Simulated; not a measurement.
# BN: relaxing cell and atoms and phonons

The task, for BN: 2 runs in a chain (relaxing cell and atoms and phonons).

Method: DFT LDA, scalar-relativistic, plane waves, PAW.

**Experimental background.**

“Distinguishing different stackings in layered materials via luminescence spectroscopy”, 2023, arxiv:2305.17554 reports, for a powder of BN: Raman line 1366 cm⁻¹.

The runs below are set against these values where they give the same quantity.

**1. Starting point**

Symmetry: R3m, No. 160, trigonal system. The conventional cell has a = 2.502 Å, b = 2.502 Å, c = 10.119 Å, α = 90.00°, β = 90.00°, γ = 120.00°. Around B (site symmetry 3m) lie 3 N at 1.44 Å. Around N (site symmetry 3m) lie 3 B at 1.44 Å.

Coordinates:

```cif
data_structure
_symmetry_space_group_name_H-M 'R3m:H'
_symmetry_Int_Tables_number 160
_cell_length_a 2.5022
_cell_length_b 2.5022
_cell_length_c 10.1188
_cell_angle_alpha 90.000
_cell_angle_beta 90.000
_cell_angle_gamma 120.000
_cell_volume 54.87
loop_
_atom_site_label
_atom_site_type_symbol
_atom_site_symmetry_multiplicity
_atom_site_Wyckoff_symbol
_atom_site_fract_x
_atom_site_fract_y
_atom_site_fract_z
_atom_site_occupancy
B1 B 3 a 0.00000 0.00000 0.00033 1
N1 N 3 a 0.66667 0.33333 0.00057 1
```

The structure rests on an entry of the Materials Project (structure only); cell or positions may have been set otherwise for this series.

**2. Relaxing cell and atoms: BN, no spin**

File input.yaml:

```yaml
crystal:
  lattice:
    - [1.2511217832, 0.7223354983, 3.3729344033]
    - [-1.2511217832, 0.7223354983, 3.3729344033]
    - [0.0, -1.4446709967, 3.3729344033]
  atoms:
    - { symbol: B, position: [0.9996712, 0.9996712, 0.9996712] }
    - { symbol: "N", position: [0.3327618, 0.3327618, 0.3327618] }
scf:
  occupations: { method: fixed }
output:
  forces: true
  stress: true
hamiltonian:
  xc: lda
kpoints:
  mp_grid: { grid: [12, 12, 12] }
relax:
  f_tol: 0.002
  cell: { stress_tol: 0.02 }
```

Command:

```bash
dft run input.yaml --threads 1 --pin off --max-ram 8192MiB --backend cpu --events-out ev --progress --plain --runs-dir out
```

The log of the run:

```text
basis.fft_grid_basis auto: the FFT boxes are laid along the combinations [[1, 0, -1], [0, 1, -1], [0, 0, 1]] of the cell's own vectors, 2.502, 2.502 and 3.669 Å long. The dense box has 18×18×25 points. Along the cell's own vectors, as sized, it would have 25×25×25, 1.93 times as many. Of the 6 symmetry operations that the crystal satisfies within crystal.symmetry.tolerance (time reversal apart; of a slab, those that keep its plane) the dense box along the cell's own vectors carries 6, and the one as laid loses 4 of those. basis.fft_grid_basis: typed keeps the cell's own vectors: state it where this run's energies or levels are differenced outside the engine with another run's, or held beside a run that keeps those vectors.
Engine: dft, x86_64-unknown-linux-gnu
Pseudopotentials: kind: paw
Pseudopotential: B, paw, valence charge 3, recommended cutoff 420 eV (normal), B.paw
Pseudopotential: N, paw, valence charge 5, recommended cutoff 420 eV (normal), N.paw
Functional definition: SPW92
  exchange = slater_x
  correlation = pw_c
Crystal: 2 atoms, lattice volume = 18.289 Å³
Basis set: ecut = 420 eV, 359 PW (Γ), FFT grids on a1−a3, a2−a3, a3
Bands: 8, of which v1, the nominal top of the filled ones, is band 4 counted from 1 (3 counted from 0)
Symmetry: 6 space group operations
Space group: R3m (ITA 160), of the structure as read, at distance tolerance 2.6e-5 Å
k-points: 189 of 1728 (time reversal used)
Non-local potential: B, projectors of the file, l = 0: 2, l = 1: 2, l = 2: 1
Non-local potential: N, projectors of the file, l = 0: 2, l = 1: 2, l = 2: 1
PAW form: soft (Blöchl's): semilocal exchange-correlation on the pseudo side does not see the compensation charge
PAW frozen core: B, regenerated for the run's functional, and the local potential with it (the file was generated under x = pbe(κ = 0.804, μ = 0.2195149727645171), c = pbe(β = 0.06672455060314922))
PAW frozen core: N, regenerated for the run's functional, and the local potential with it (the file was generated under x = pbe(κ = 0.804, μ = 0.2195149727645171), c = pbe(β = 0.06672455060314922))
PAW one-centre angular grid: B, 110 points (default); XC on 64 Gauss nodes
PAW one-centre angular grid: N, 110 points (default); XC on 64 Gauss nodes
Initial density: superposition of atomic densities (neutral atoms: chi_scale 0, normalization atom), corrected by the library's trained network
Initial wavefunctions: pseudopotential atomic-orbital guess
Functional: x = slater, c = lda
SCF iter   1: F=—  HF=-526.345123 eV  |F-HF|=—  |Δ(HF+E_count)|=         —  Δρ=8.97e-3  dr2=1.33e-2  ethr=1.77e-3  ⟨swp⟩=3.9  Hψ=8469  notcnv=0  defer=313
preconditioner: auto → none  [insulator: Δε(μ)=3.999 eV  Ē_g=18.277 eV  n_scr=2 (ndim 8)  ℏωp=24.6 eV  f_vac=0.007  ε∞_Penn≈2.8]
SCF iter   2: F=—  HF=-526.342191 eV  |F-HF|=—  |Δ(HF+E_count)|=   2.93e-3  Δρ=4.29e-3  dr2=1.57e-3  ethr=1.67e-4  ⟨swp⟩=2.3  Hψ=3558  notcnv=0  defer=371
SCF iter   3: F=—  HF=-526.341743 eV  |F-HF|=—  |Δ(HF+E_count)|=   4.48e-4  Δρ=1.62e-3  dr2=1.98e-4  ethr=1.96e-5  ⟨swp⟩=2.3  Hψ=2478  notcnv=0  defer=371
SCF iter   4: F=—  HF=-526.341698 eV  |F-HF|=—  |Δ(HF+E_count)|=   4.45e-5  Δρ=2.40e-4  dr2=5.12e-6  ethr=2.47e-6  ⟨swp⟩=1.0  Hψ=1512  notcnv=0  defer=211
SCF iter   5: F=—  HF=-526.341698 eV  |F-HF|=—  |Δ(HF+E_count)|=   3.03e-7  Δρ=2.97e-5  dr2=7.30e-8  ethr=6.40e-8  ⟨swp⟩=2.2  Hψ=2245  notcnv=0
SCF iter   6: F=-526.341698 eV  HF=-526.341698 eV  |F-HF|=4.54e-9  |Δ(HF+E_count)|=   8.51e-9  Δρ=1.07e-5  dr2=7.48e-9  ethr=9.13e-10  ⟨swp⟩=2.0  Hψ=5325  notcnv=0
SCF 1 converged in 6 iterations: F = -526.341698 eV  dr2 = 7.48e-9
relax step   1: F+E_penalty+E_count = -526.34169813 eV  Δ(F+E_penalty+E_count) = +0.000e0 eV  max|allowed force component| = 2.357e-3 eV/Å  Δτ_max = 0.0000 Å  P = -4.250 GPa  Ω = 18.289 Å³  (6 SCF iters, dr2 threshold 1.00e-7 eV, accepted)
Crystal: 2 atoms, lattice volume = 17.851 Å³
Basis set: ecut = 420 eV, 335 PW (Γ), FFT grids on a1−a3, a2−a3, a3
Initial density: handed on by an earlier stage of this run
Initial wavefunctions: those handed on with the density
iter 1 solved again at ethr=4.94e-5 eV; its pass at ethr=3.10e-3 eV (dr2=3.95e-3 eV) is discarded
SCF iter   1: F=—  HF=-526.350008 eV  |F-HF|=—  |Δ(HF+E_count)|=         —  Δρ=4.19e-3  dr2=4.17e-3  ethr=4.94e-5  ⟨swp⟩=1.0  Hψ=11126  notcnv=0  defer=150
automatic band count: iteration 1 solves 7 bands in place of 8: the levels show a gap, and the empty bands left out lie too high to hold charge; the band table lists the bands solved (type scf.n_extra_bands for more)
preconditioner: auto → none  [insulator: Δε(μ)=4.131 eV  Ē_g=17.201 eV  n_scr=2 (ndim 8)  ℏωp=24.9 eV  f_vac=0.000  ε∞_Penn≈3.1]
SCF iter   2: F=—  HF=-526.348555 eV  |F-HF|=—  |Δ(HF+E_count)|=   1.45e-3  Δρ=1.95e-3  dr2=4.67e-4  ethr=4.94e-5  ⟨swp⟩=2.3  Hψ=2344  notcnv=0  defer=182
SCF iter   3: F=—  HF=-526.348415 eV  |F-HF|=—  |Δ(HF+E_count)|=   1.40e-4  Δρ=5.27e-4  dr2=5.45e-5  ethr=5.83e-6  ⟨swp⟩=2.1  Hψ=2378  notcnv=0  defer=182
SCF iter   4: F=—  HF=-526.348402 eV  |F-HF|=—  |Δ(HF+E_count)|=   1.31e-5  Δρ=1.46e-4  dr2=1.44e-6  ethr=6.81e-7  ⟨swp⟩=2.7  Hψ=2074  notcnv=0  defer=4
SCF iter   5: F=-526.348402 eV  HF=-526.348402 eV  |F-HF|=7.86e-9  |Δ(HF+E_count)|=   2.95e-7  Δρ=8.93e-6  dr2=1.11e-8  ethr=2.50e-9  ⟨swp⟩=4.2  Hψ=4190  notcnv=0
SCF 2 converged in 5 iterations: F = -526.348402 eV  dr2 = 1.11e-8
relax step   2: F+E_penalty+E_count = -526.34840218 eV  Δ(F+E_penalty+E_count) = -6.704e-3 eV  max|allowed force component| = 4.918e-3 eV/Å  Δτ_max = 0.0000 Å  P = -1.562 GPa  Ω = 17.851 Å³  energy of the carried Pulay correction = +2.073e-3 eV  (5 SCF iters, dr2 threshold 2.00e-7 eV, accepted)
Crystal: 2 atoms, lattice volume = 17.517 Å³
iter 1 solved again at ethr=2.63e-5 eV; its pass at ethr=3.10e-3 eV (dr2=2.11e-3 eV) is discarded
SCF iter   1: F=—  HF=-526.351682 eV  |F-HF|=—  |Δ(HF+E_count)|=         —  Δρ=3.04e-3  dr2=2.19e-3  ethr=2.63e-5  ⟨swp⟩=1.3  Hψ=11084  notcnv=0  defer=166
automatic band count: iteration 1 solves 7 bands in place of 8: the levels show a gap, and the empty bands left out lie too high to hold charge; the band table lists the bands solved (type scf.n_extra_bands for more)
preconditioner: auto → none  [insulator: Δε(μ)=4.105 eV  Ē_g=17.283 eV  n_scr=2 (ndim 8)  ℏωp=25.1 eV  f_vac=0.000  ε∞_Penn≈3.1]
SCF iter   2: F=—  HF=-526.350942 eV  |F-HF|=—  |Δ(HF+E_count)|=   7.39e-4  Δρ=1.44e-3  dr2=2.48e-4  ethr=2.63e-5  ⟨swp⟩=2.3  Hψ=2349  notcnv=0  defer=182
SCF iter   3: F=—  HF=-526.350873 eV  |F-HF|=—  |Δ(HF+E_count)|=   6.96e-5  Δρ=4.09e-4  dr2=3.13e-5  ethr=3.09e-6  ⟨swp⟩=2.1  Hψ=2339  notcnv=0  defer=181
SCF iter   4: F=—  HF=-526.350867 eV  |F-HF|=—  |Δ(HF+E_count)|=   5.35e-6  Δρ=1.16e-4  dr2=8.94e-7  ethr=3.91e-7  ⟨swp⟩=2.6  Hψ=2050  notcnv=0  defer=1
SCF iter   5: F=-526.350868 eV  HF=-526.350868 eV  |F-HF|=3.04e-9  |Δ(HF+E_count)|=   2.09e-7  Δρ=5.95e-6  dr2=4.59e-9  ethr=2.50e-9  ⟨swp⟩=4.0  Hψ=4162  notcnv=0
SCF 3 converged in 5 iterations: F = -526.350868 eV  dr2 = 4.59e-9
relax step   3: F+E_penalty+E_count = -526.35086763 eV  Δ(F+E_penalty+E_count) = -2.465e-3 eV  max|allowed force component| = 1.532e-3 eV/Å  Δτ_max = 0.0005 Å  P = +0.102 GPa  Ω = 17.517 Å³  energy of the carried Pulay correction = +3.685e-3 eV  (5 SCF iters, dr2 threshold 2.00e-7 eV, accepted)
[... from here on, the SCF cycles and remarks between the steps are left out ...]
relax step   4: F+E_penalty+E_count = -526.35086347 eV  Δ(F+E_penalty+E_count) = +4.162e-6 eV  max|allowed force component| = 8.509e-4 eV/Å  Δτ_max = 0.0001 Å  P = +0.014 GPa  Ω = 17.519 Å³  energy of the carried Pulay correction = +3.678e-3 eV  (3 SCF iters, dr2 threshold 6.24e-8 eV, accepted)
relax step   5: F+E_penalty+E_count = -526.35087233 eV  Δ(F+E_penalty+E_count) = -8.854e-6 eV  max|allowed force component| = 8.646e-6 eV/Å  Δτ_max = 0.0000 Å  P = -0.001 GPa  Ω = 17.517 Å³  energy of the carried Pulay correction = +3.687e-3 eV  (3 SCF iters, dr2 threshold 1.40e-9 eV, accepted)
relax step   6: F+E_penalty+E_count = -526.34784639 eV  Δ(F+E_penalty+E_count) = +3.026e-3 eV  max|allowed force component| = 7.425e-5 eV/Å  Δτ_max = 0.0000 Å  P = -0.280 GPa  Ω = 17.517 Å³  stress off target by 3.36e-1 GPa  SCF on the basis re-selected at this cell (its energy is not comparable with the rows above)  (6 SCF iters)
relax step   7: F+E_penalty+E_count = -526.34883987 eV  Δ(F+E_penalty+E_count) = -9.935e-4 eV  max|allowed force component| = 9.864e-4 eV/Å  Δτ_max = 0.0002 Å  P = -0.034 GPa  Ω = 17.360 Å³  energy of the carried Pulay correction = +8.209e-4 eV  (4 SCF iters, dr2 threshold 2.00e-7 eV, accepted)
relax step   8: F+E_penalty+E_count = -526.34887473 eV  Δ(F+E_penalty+E_count) = -3.485e-5 eV  max|allowed force component| = 5.381e-5 eV/Å  Δτ_max = 0.0000 Å  P = -0.004 GPa  Ω = 17.354 Å³  energy of the carried Pulay correction = +8.551e-4 eV  (4 SCF iters, dr2 threshold 4.66e-9 eV, accepted)
relax step   9: F+E_penalty+E_count = -526.34805306 eV  Δ(F+E_penalty+E_count) = +8.217e-4 eV  max|allowed force component| = 9.636e-6 eV/Å  Δτ_max = 0.0000 Å  P = -0.045 GPa  Ω = 17.354 Å³  stress off target by 1.04e-1 GPa  SCF on the basis re-selected at this cell (its energy is not comparable with the rows above)  (5 SCF iters)
relax step  10: F+E_penalty+E_count = -526.34836021 eV  Δ(F+E_penalty+E_count) = -3.072e-4 eV  max|allowed force component| = 1.888e-4 eV/Å  Δτ_max = 0.0001 Å  P = +0.023 GPa  Ω = 17.299 Å³  energy of the carried Pulay correction = +2.919e-4 eV  (4 SCF iters, dr2 threshold 2.71e-8 eV, accepted)
relax step  11: F+E_penalty+E_count = -526.34832879 eV  Δ(F+E_penalty+E_count) = +3.142e-5 eV  max|allowed force component| = 5.814e-6 eV/Å  Δτ_max = 0.0000 Å  P = -0.000 GPa  Ω = 17.305 Å³  energy of the carried Pulay correction = +2.602e-4 eV  (4 SCF iters, dr2 threshold 1.86e-9 eV, accepted)
relax step  12: F+E_penalty+E_count = -526.34808547 eV  Δ(F+E_penalty+E_count) = +2.433e-4 eV  max|allowed force component| = 1.516e-5 eV/Å  Δτ_max = 0.0000 Å  P = -0.007 GPa  Ω = 17.305 Å³  stress off target by 2.70e-2 GPa  SCF on the basis re-selected at this cell (its energy is not comparable with the rows above)  (5 SCF iters)
relax step  13: F+E_penalty+E_count = -526.34814843 eV  Δ(F+E_penalty+E_count) = -6.296e-5 eV  max|allowed force component| = 2.878e-4 eV/Å  Δτ_max = 0.0000 Å  P = -0.003 GPa  Ω = 17.293 Å³  energy of the carried Pulay correction = +6.194e-5 eV  (4 SCF iters, dr2 threshold 1.82e-9 eV, accepted)
iter 1 solved again at ethr=5.57e-8 eV; its pass at ethr=3.10e-3 eV (dr2=4.46e-6 eV) is discarded
SCF iter   1: F=—  HF=-526.348085 eV  |F-HF|=—  |Δ(HF+E_count)|=         —  Δρ=8.18e-6  dr2=2.46e-9  ethr=5.57e-8  ⟨swp⟩=3.2  Hψ=13007  notcnv=0  defer=337
preconditioner: auto → none  [insulator: Δε(μ)=4.036 eV  Ē_g=18.650 eV  n_scr=2 (ndim 8)  ℏωp=25.3 eV  f_vac=0.000  ε∞_Penn≈2.8]
SCF iter   2: F=—  HF=-526.348086 eV  |F-HF|=—  |Δ(HF+E_count)|=   4.99e-7  Δρ=3.79e-6  dr2=5.69e-10  ethr=3.07e-11  ⟨swp⟩=2.4  Hψ=2216  notcnv=0  defer=309
SCF iter   3: F=—  HF=-526.348086 eV  |F-HF|=—  |Δ(HF+E_count)|=  4.53e-10  Δρ=1.48e-6  dr2=1.85e-10  ethr=7.12e-12  ⟨swp⟩=2.5  Hψ=2302  notcnv=0  defer=309
SCF iter   4: F=-526.348086 eV  HF=-526.348086 eV  |F-HF|=1.59e-12  |Δ(HF+E_count)|=  2.13e-11  Δρ=1.88e-7  dr2=1.07e-12  ethr=1.00e-12  ⟨swp⟩=3.9  Hψ=6468  notcnv=0
SCF 14 converged in 4 iterations: F = -526.348086 eV  dr2 = 1.07e-12
relax step  14: F+E_penalty+E_count = -526.34808572 eV  Δ(F+E_penalty+E_count) = +6.272e-5 eV  max|allowed force component| = 3.178e-4 eV/Å  Δτ_max = 0.0000 Å  P = -0.005 GPa  Ω = 17.293 Å³  stress off target by 8.29e-3 GPa  SCF on the basis re-selected at this cell (its energy is not comparable with the rows above)  (4 SCF iters)
basis re-selected at this cell: Δ(F+E_penalty+E_count) = +6.272e-5 eV, ΔP = -0.002 GPa vs the last step (what re-selecting the basis moved, of the pressure what is left beyond the Pulay correction that the steps carried, after the strain that the cell walked since its last selection, with what the two solves' SCF thresholds leave and, on support functions, any second-order correction that the steps lacked; it is no measure of the basis error at this ecutwfc). This SCF's stress stands 8.29e-3 GPa from its target on what of the cell is left free (relax.cell.stress_tol is 2.00e-2 GPa) and its largest allowed force component is 3.18e-4 eV/Å (relax.f_tol is 2.00e-3 eV/Å): within both
SCF converged after 4 iterations
Free energy (F): -526.348086 eV
Harris-Foulkes:  -526.348086 eV  (|F-HF|=1.59e-12)
Internal energy: -526.348086 eV  (E = F + TS)
E sigma→0 (E₀):  -526.348086 eV
Fermi energy:    4.860605 eV
--- Per-component energies (eV) ---
  E_band       = -17.813993
  E_kinetic    = 183.791414
  E_local      = -334.530515  (includes V_loc(G=0)·N_el)
  E_nonlocal   = 60.057458
  E_hartree    = 105.589889
  E_xc         = -91.272836
  E_vxc        = -113.824810  (∫ρ·V_xc dr)
  E_paw        = -191.855293  (= ΣΔE_a)
  E_vpaw       = -24.487409  (= ΣTr[D̂ρ^β])
  E_aug_tail   = 0.000094  (compensation charges beyond the density's cutoff)
  E_ewald      = -258.254174
  E_core_change = 0.125878  (= ΣΔE_core)
  E_smearing   = -0.000000  (= −TS)
  E_closure    = -0.000000  (closes the sum)
  Σ components = -526.348086   (vs F -526.348086, Δ=0.00e0)
--- Forces (eV/Å), atoms counted from 1 ---
  atom   1  B      0.00000000    -0.00000000     0.00031771
  atom   2  N      0.00000000     0.00000000    -0.00031781
  max |Σ_I F_I| component: 1.01e-7 eV/Å
--- Stress (GPa, compression-positive) ---
       -0.003337       0.000000      -0.000000
        0.000000      -0.003337       0.000000
       -0.000000       0.000000      -0.008286
  P = ⅓ Tr σ = -0.0050 GPa (-0.050 kbar)
--- Relaxed structure (10 steps of the walk, 10 accepted, 4 SCFs on fresh bases) ---
  F+E_penalty+E_count = -526.34808572 eV   max|allowed force component| = 3.178e-4 eV/Å   (the final SCF, on the basis selected at the relaxed cell)
  cell:  # Å, volume = 17.2934 Å³
    - [1.244301042885173, 0.7183975420467541, 3.22431811522008]
    - [-1.244301042885173, 0.7183975420467541, 3.22431811522008]
    - [-4.736529472383122e-33, -1.4367950841413053, 3.224318115209431]
  atoms:
    - { symbol: B, position: [0.9997390146676522, 0.9997390146676522, 0.9997390146676522] }
    - { symbol: N, position: [0.3326939853323478, 0.3326939853323478, 0.33269398533234784] }
```

Wall time 65 s (1 thread of Intel Xeon at 2.30GHz, shared host); peak memory 0.37 GiB.

The steps of the relaxation:

| step | E - E(step 1) (eV/cell) | largest force component (eV/Å) | pressure (GPa) | volume (Å³) |
| --- | --- | --- | --- | --- |
| 1 | 0.0000 | 0.0024 | -4.25 | 18.29 |
| 2 | -0.0067 | 0.0049 | -1.56 | 17.85 |
| 3 | -0.0092 | 0.0015 | 0.10 | 17.52 |
| 4 | -0.0092 | 0.0009 | 0.01 | 17.52 |
| 5 | -0.0092 | 0.0000 | 0.00 | 17.52 |
| 6 | -0.0061 | 0.0001 | -0.28 | 17.52 |
| 7 | -0.0071 | 0.0010 | -0.03 | 17.36 |
| 8 | -0.0072 | 0.0001 | 0.00 | 17.35 |
| 9 | -0.0064 | 0.0000 | -0.05 | 17.35 |
| 10 | -0.0067 | 0.0002 | 0.02 | 17.30 |
| 11 | -0.0066 | 0.0000 | 0.00 | 17.30 |
| 12 | -0.0064 | 0.0000 | -0.01 | 17.30 |
| 13 | -0.0065 | 0.0003 | 0.00 | 17.29 |
| 14 | -0.0064 | 0.0003 | 0.00 | 17.29 |

Step 1 is the start. Steps 6, 9, 12, 14 each repeat the geometry before them on a plane-wave basis chosen anew, so the energy can jump there without any move.

Lengths and angles in the start's conventional setting:

|  | before | after | change |
| --- | --- | --- | --- |
| a (Å) | 2.502 | 2.489 | -0.5 % |
| b (Å) | 2.502 | 2.489 | -0.5 % |
| c (Å) | 10.119 | 9.673 | -4.4 % |
| volume (Å³/atom) | 9.14 | 8.65 | -5.4 % |
| shortest distance (Å) | 1.445 | 1.437 | -0.5 % |
| space group (0.01 Å) | R3m | R3m | same |

Forces and stress were held to the start's 6 operations: a distortion of lower symmetry was not tested.

(Part 1 of 2 ends here.)
